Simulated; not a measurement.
# CH4BFOSi: a spread of methods and bases, part 2 of 2

Gaussian basis; the settings change from run to run. Earlier steps stand in the parts before.

**7. revPBE/pcseg-2**

Set apart from the defaults: D3(BJ) with three-body dispersion.

in.yaml

```yaml
crystal:
  periodic: [false, false, false]
  atoms:
    - {symbol: F, position_ang: [-1.108377, -0.710604, -1.372594]}
    - {symbol: C, position_ang: [-0.528332, -0.011095, -0.346454]}
    - {symbol: Si, position_ang: [1.167500, -0.687249, 0.125297]}
    - {symbol: B, position_ang: [-1.400993, 1.015177, 0.351821]}
    - {symbol: O, position_ang: [-0.582766, 1.439423, -0.611175]}
    - {symbol: H, position_ang: [1.669014, 0.135459, 1.253733]}
    - {symbol: H, position_ang: [2.092003, -0.602382, -1.032344]}
    - {symbol: H, position_ang: [1.005624, -2.098614, 0.550668]}
    - {symbol: H, position_ang: [-2.225076, 1.473483, 1.063947]}
basis:
  gaussian: {orbitals: pcseg-2}
hamiltonian: {xc: {name: revPBE}, dispersion: d3bjatm}
```

The run is started by

```console
$ dft run in.yaml --threads 2 --pin off --events-out ev --progress --plain --max-ram 4352MiB
```

What it wrote:

```text
Functional definition: revPBE
  name "revPBE"
  cite "Zhang & Yang, Phys. Rev. Lett. 80, 890 (1998) doi:10.1103/PhysRevLett.80.890"
  cite "Perdew, Burke & Ernzerhof, Phys. Rev. Lett. 77, 3865 (1996) doi:10.1103/PhysRevLett.77.3865"
  parameter kappa = 1.245
  parameter beta = 0.06672455060314922
  exchange = pbe_x(kappa = kappa, mu = beta*pi^2/3)
  correlation = pbe_c(beta = beta)
1113 factors; their error is unknown
mean field evaluation 1: about -14413.2270 eV, gradient 5.1e1 eV
mean field evaluation 2: about -14395.2304 eV, gradient 1.1e2 eV
mean field evaluation 4: about -14418.4353 eV, gradient 8.6e0 eV
mean field evaluation 8: about -14418.5929 eV, gradient 2.1e-1 eV
mean field evaluation 16: about -14418.5267 eV, gradient 2.8e-4 eV
mean field -14418.52672126 eV, -529.8710837779 hartree, gradient 5.0e-5 eV, S^2 0.000000; 0 other end points of the search recorded, 0 dependent functions left out
reference -14418.52679453 eV, -529.8710864704 hartree; 23, 23 occupied and 187, 187 virtual orbitals, 1113 factors
Total energy: -14418.93308113 eV, -529.8860172278 hartree
```

It took 2.5 s on 2 threads of Arm Neoverse V2, shared host.

**8. BLYP/aug-pcseg-2**

Options: D3(BJ) with three-body dispersion.

Changes to in.yaml since step 7:

```diff
@@ -13,3 +13,4 @@
 basis:
-  gaussian: {orbitals: pcseg-2}
-hamiltonian: {xc: {name: revPBE}, dispersion: d3bjatm}
+  gaussian: {orbitals: aug-pcseg-2}
+hamiltonian: {xc: {name: BLYP}, dispersion: d3bjatm}
+output: {forces: true}
```

The command is unchanged.

What it wrote, cut to the lines that bear on the results:

```text
Functional definition: BLYP
  name "BLYP"
  cite "Becke, Phys. Rev. A 38, 3098 (1988) doi:10.1103/PhysRevA.38.3098"
  cite "Lee, Yang & Parr, Phys. Rev. B 37, 785 (1988) doi:10.1103/PhysRevB.37.785"
[...]
1368 factors; their error is unknown
[...]
mean field -14421.07751398 eV, -529.9648236814 hartree, gradient 4.8e-5 eV, S^2 0.000000; 0 other end points of the search recorded, 0 dependent functions left out
[...]
reference -14421.07795100 eV, -529.9648397417 hartree; 23, 23 occupied and 303, 303 virtual orbitals, 1368 factors
Total energy: -14421.43398686 eV, -529.9779238181 hartree
Atom 0 at    -1.108377    -0.710604    -1.372594 Å, force    -0.496944    -0.639771    -0.880327 eV/Å
Atom 1 at    -0.528332    -0.011095    -0.346454 Å, force     0.445765    -0.428675     0.823045 eV/Å
Atom 2 at     1.167500    -0.687249     0.125297 Å, force     0.192618    -0.098484     0.069208 eV/Å
Atom 3 at    -1.400993     1.015177     0.351821 Å, force    -0.485186     0.018264     0.532766 eV/Å
Atom 4 at    -0.582766     1.439423    -0.611175 Å, force     0.274140     1.170139    -0.540298 eV/Å
Atom 5 at     1.669014     0.135459     1.253733 Å, force     0.023429     0.019026     0.032492 eV/Å
Atom 6 at     2.092003    -0.602382    -1.032344 Å, force     0.036828     0.001002    -0.037472 eV/Å
Atom 7 at     1.005624    -2.098614     0.550668 Å, force     0.003862    -0.043479     0.014913 eV/Å
Atom 8 at    -2.225076     1.473483     1.063947 Å, force     0.005488     0.001977    -0.014328 eV/Å
Dipole moment:     0.044723     0.000409     0.331991 e Å
```

Run time: 8 s. Hardware: 2 threads of Arm Neoverse V2, shared host; peak memory 0.49 GiB.

Largest force 1.318 eV/Å, dipole 1.61 D.

**9. B97M-V/def2-SVP**

Options: a grid of angular degree 47, the search for lower states set to off.

Changes to in.yaml since step 8:

```diff
@@ -13,4 +13,5 @@
 basis:
-  gaussian: {orbitals: aug-pcseg-2}
-hamiltonian: {xc: {name: BLYP}, dispersion: d3bjatm}
+  gaussian: {orbitals: def2-SVP, final_grid: {core_spheres: 20, valence_spheres: 16, degree: 47}}
+hamiltonian: {xc: {name: B97M-V}}
+scf: {lower_state_search: off}
 output: {forces: true}
```

Same command.

What it wrote, cut to the lines that bear on the results:

```text
Functional definition: B97M-V
  name "B97M-V"
  cite "Mardirossian & Head-Gordon, J. Chem. Phys. 142, 074111 (2015) doi:10.1063/1.4907719"
  cite "Becke, J. Chem. Phys. 107, 8554 (1997) doi:10.1063/1.475007"
  cite "Vydrov & Van Voorhis, J. Chem. Phys. 133, 244103 (2010) doi:10.1063/1.3521275"
  # Of w^i u^j: cxij and so on, Table III.
[...]
  gx(w, u) = cx00 + cx01*u + cx02*u^2 + (cx10 + cx11*u)*w
  gss(w, u) = css00 + css02*u^2 + css10*w + (css32*w^3 + css42*w^4)*u^2
  gos(w, u) = cos00 + cos01*u + cos03*u^3 + cos10*w + cos32*w^3*u^2
[...]
      + integral(e_c_pw_mod_opposite_spin*gos(b97_w_opposite, b97_u_opposite)) + vv10(b, c)
[...]
1031 factors; their error is unknown
[...]
mean field -14407.82073583 eV, -529.4776460703 hartree, gradient 9.8e-6 eV, S^2 0.000000; 0 other end points of the search recorded, 0 dependent functions left out
[...]
Atom 0 at    -1.108377    -0.710604    -1.372594 Å, force     0.050316     0.028446     0.033109 eV/Å
Atom 1 at    -0.528332    -0.011095    -0.346454 Å, force    -0.048141    -0.132349     0.008113 eV/Å
Atom 2 at     1.167500    -0.687249     0.125297 Å, force    -0.102697     0.045855    -0.057822 eV/Å
Atom 3 at    -1.400993     1.015177     0.351821 Å, force     0.041831    -0.002649    -0.089588 eV/Å
Atom 4 at    -0.582766     1.439423    -0.611175 Å, force     0.004235     0.054665     0.011125 eV/Å
Atom 5 at     1.669014     0.135459     1.253733 Å, force     0.045986     0.042073     0.070084 eV/Å
Atom 6 at     2.092003    -0.602382    -1.032344 Å, force     0.074100    -0.007436    -0.066186 eV/Å
Atom 7 at     1.005624    -2.098614     0.550668 Å, force     0.008637    -0.081761     0.020916 eV/Å
Atom 8 at    -2.225076     1.473483     1.063947 Å, force    -0.074268     0.053155     0.070249 eV/Å
Dipole moment:     0.027899    -0.001298     0.310548 e Å
Checks for a lower state left out: stability, starts, cluster_reference, orbital_swaps, neighbouring_geometries, increment
```

Run time: 3.5 s. Hardware: 2 threads of Arm Neoverse V2, shared host.

Largest force 0.141 eV/Å, dipole 1.50 D.

**10. B3LYP5/def2-mTZVPP**

Options: multiplicity 3.

Changes to in.yaml since step 9:

```diff
@@ -13,5 +13,5 @@
 basis:
-  gaussian: {orbitals: def2-SVP, final_grid: {core_spheres: 20, valence_spheres: 16, degree: 47}}
-hamiltonian: {xc: {name: B97M-V}}
-scf: {lower_state_search: off}
+  gaussian: {orbitals: def2-mTZVPP}
+magnetization: {spin_polarized: true, initial_magnetization: 2}
+hamiltonian: {xc: {name: B3LYP5}}
 output: {forces: true}
```

The command is unchanged.

What it wrote, cut to the lines that bear on the results:

```text
Functional definition: B3LYP5
  name "B3LYP5"
  cite "Stephens, Devlin, Chabalowski & Frisch, J. Phys. Chem. 98, 11623 (1994) doi:10.1021/j100096a001"
  cite "Becke, Phys. Rev. A 38, 3098 (1988) doi:10.1103/PhysRevA.38.3098"
  cite "Lee, Yang & Parr, Phys. Rev. B 37, 785 (1988) doi:10.1103/PhysRevB.37.785"
  cite "Vosko, Wilk & Nusair, Can. J. Phys. 58, 1200 (1980) doi:10.1139/p80-159"
[...]
1142 factors; their error is unknown
[...]
mean field -14413.08585557 eV, -529.6711356516 hartree, gradient 5.3e-5 eV, S^2 2.006015; 0 other end points of the search recorded, 0 dependent functions left out
[...]
reference -14413.08613232 eV, -529.6711458220 hartree; 24, 22 occupied and 109, 111 virtual orbitals, 1142 factors
Total energy: -14413.08613232 eV, -529.6711458220 hartree
Atom 0 at    -1.108377    -0.710604    -1.372594 Å, force     0.332630    -0.096469     0.164140 eV/Å
Atom 1 at    -0.528332    -0.011095    -0.346454 Å, force     0.925612    -0.084092    -3.023561 eV/Å
Atom 2 at     1.167500    -0.687249     0.125297 Å, force     0.656007    -0.376124     1.069395 eV/Å
Atom 3 at    -1.400993     1.015177     0.351821 Å, force    -3.871170     2.314412     4.153732 eV/Å
Atom 4 at    -0.582766     1.439423    -0.611175 Å, force     2.079895    -1.127990    -2.192488 eV/Å
Atom 5 at     1.669014     0.135459     1.253733 Å, force    -0.046038    -0.062420    -0.216336 eV/Å
Atom 6 at     2.092003    -0.602382    -1.032344 Å, force    -0.167300     0.027022    -0.107941 eV/Å
Atom 7 at     1.005624    -2.098614     0.550668 Å, force    -0.037100     0.100524    -0.090680 eV/Å
Atom 8 at    -2.225076     1.473483     1.063947 Å, force     0.127464    -0.694863     0.243738 eV/Å
Dipole moment:     0.441279    -0.316359     0.077735 e Å
```

It took 4.9 s on 2 threads of Arm Neoverse V2, shared host.

Largest force 6.132 eV/Å, dipole 2.63 D, ⟨S²⟩ 2.006.

**11. All runs side by side**

```csv
level,charge,multiplicity,geometry,functions,energy (eV),time
B2GP-PLYP/ANO-RCC-VTZP,0,1,shaken,210,-14428.325,23 s
B97M-V/cc-pVTZ,0,1,shaken,210,-14413.450,12 s
r2SCAN0/aug-cc-pVDZ,-1,2,"relaxed, point charge",155,-14412.844,72 s
revPBE/ANO-RCC-VTZP,0,1,scaled,210,-14439.568,6 s
BHLYP/6-31G,0,1,shaken,57,-14408.894,1.4 s
revPBE/pcseg-2,0,1,relaxed,210,-14418.933,2.5 s
BLYP/aug-pcseg-2,0,1,relaxed,326,-14421.434,8 s
B97M-V/def2-SVP,0,1,relaxed,94,-14407.821,3.5 s
B3LYP5/def2-mTZVPP,0,3,relaxed,133,-14413.086,4.9 s
```

**12. Summary of results**

What follows sums up all 2 parts.

| quantity | value |
| --- | --- |
| runs | 9 |
| quickest | BHLYP/6-31G, 1.4 s |
| slowest | r2SCAN0/aug-cc-pVDZ, 72 s |
| spread of total energies, same state and geometry | 13.6 eV |
| dipole, same state and geometry | 1.50 to 1.61 D |

r2SCAN0/aug-cc-pVDZ took 51 times as long as BHLYP/6-31G. The jobs differ in tasks and options as well as level. The totals spread over 14 eV; they can't be compared across methods or bases. At the PBE0-D4/def2-TZVP geometry and in the same state, runs without warnings or point charges leave forces up to 1.32 eV/Å (BLYP/aug-pcseg-2), against 14.5 eV/Å where the atoms were moved.
